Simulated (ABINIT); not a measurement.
TiWC2:

```
W Ti C
1.0
     1.53442    0.88590    5.05550
    -1.53442    0.88590    5.05550
     0.00000   -1.77180    5.05550
W Ti C
1 1 2
Cartesian
  0.0000 0.0000 0.0000
  0.0000 0.0000 7.5833
  0.0000 0.0000 11.3844
  0.0000 0.0000 3.7821
```

The cell comes from a database or a generator and needn't be the stable form of this composition.

Base run:

```yaml
Program: ABINIT 10.8.3 (patched build)
Functional: PBEsol
Potentials_or_basis: PseudoDojo NC SR PBEsol v0.4.1 standard
Cutoff: 1143 eV
k_mesh: 10 × 10 × 10
Occupations: fermi-dirac, width 0.05 eV
Spin: no spin polarisation
```

Its results: band gap on the k mesh none (metal or under the smearing width); pressure -9.0 GPa; largest force 0.054 eV/Å.

Q: The run is repeated on the same cell with these changes: functional from PBEsol to LDA; potentials or basis from PseudoDojo NC SR PBEsol v0.4.1 standard to JTH PAW LDA v2.0; cutoff from 1143 eV to 517 eV. What comes out?

A: Band gap on the k mesh none (metal or under the smearing width); pressure -15.0 GPa; largest force 0.126 eV/Å.

Not every run made on this cell is shown here.

Wall-clock times with 4 atoms in the input: LDA band structure, 62 s; PBEsol band structure, 8.2 min. They ran on 4 MPI ranks of Arm Neoverse V2. Launch command: `mpirun --bind-to none -np 4 abinit run.abi > log 2>&1`. This isn't a like-for-like benchmark. The hosts were shared, so the times are rough.
